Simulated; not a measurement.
# LuF3: a trial structure relaxed, part 4 of 4

The task: take a trial cell of LuF3 to zero force and stress.

DFT PBE, scalar-relativistic, plane waves, PAW.

## (7) Outcome

This closing draws on all 4 parts. Changes of volume or cell count from the first structure of part 1.

```
                                                              quantity                                                                      value
                                symmetry at the end (tolerance 0.02 Å)                                                  space group P4mm (No. 99)
                                                     conventional cell  a = 3.554 Å, b = 3.554 Å, c = 4.893 Å, α = 90.00°, β = 90.00°, γ = 90.00°
                                                                volume                                                              15.45 Å³/atom
energy over the elements (uncorrected; H, N, O, F and Cl as molecules)                                                              -3.57 eV/atom
                                                       gap on the mesh                                                                    4.68 eV
```

What this shows: The symmetry goes from space group Pmm2 (No. 25) to space group P4mm (No. 99), and the volume per atom grows by 19.4 % from the first guess. It lies below the elements, which doesn't yet make it stable: competing phases were not computed in this session. No finished test with a distortion of lower symmetry is shown, so the end may be a saddle point. These runs have no spin-orbit coupling; with Lu it would split and shift bands. Where a structure here is layered, its layers are held mostly by dispersion, which this level lacks, so their spacing and the stiffness across them are unreliable there.

Time and hardware: 5 of the runs behind this (inputs of 4 atoms) needed 10 s to 4.7 min of wall time each (median 25 s), on one thread of Arm Neoverse N1. Of these: PBE single point, 10 s; PBE cell relaxation (3 runs), 20 s to 4.7 min each. Launch command: `dft run input.yaml --threads 1 --pin off --max-ram 2560MiB --backend cpu --events-out ev --progress --plain --runs-dir out`. The times give a sense of scale, and aren't a controlled comparison. The hosts were shared with other jobs. The program was a development build.
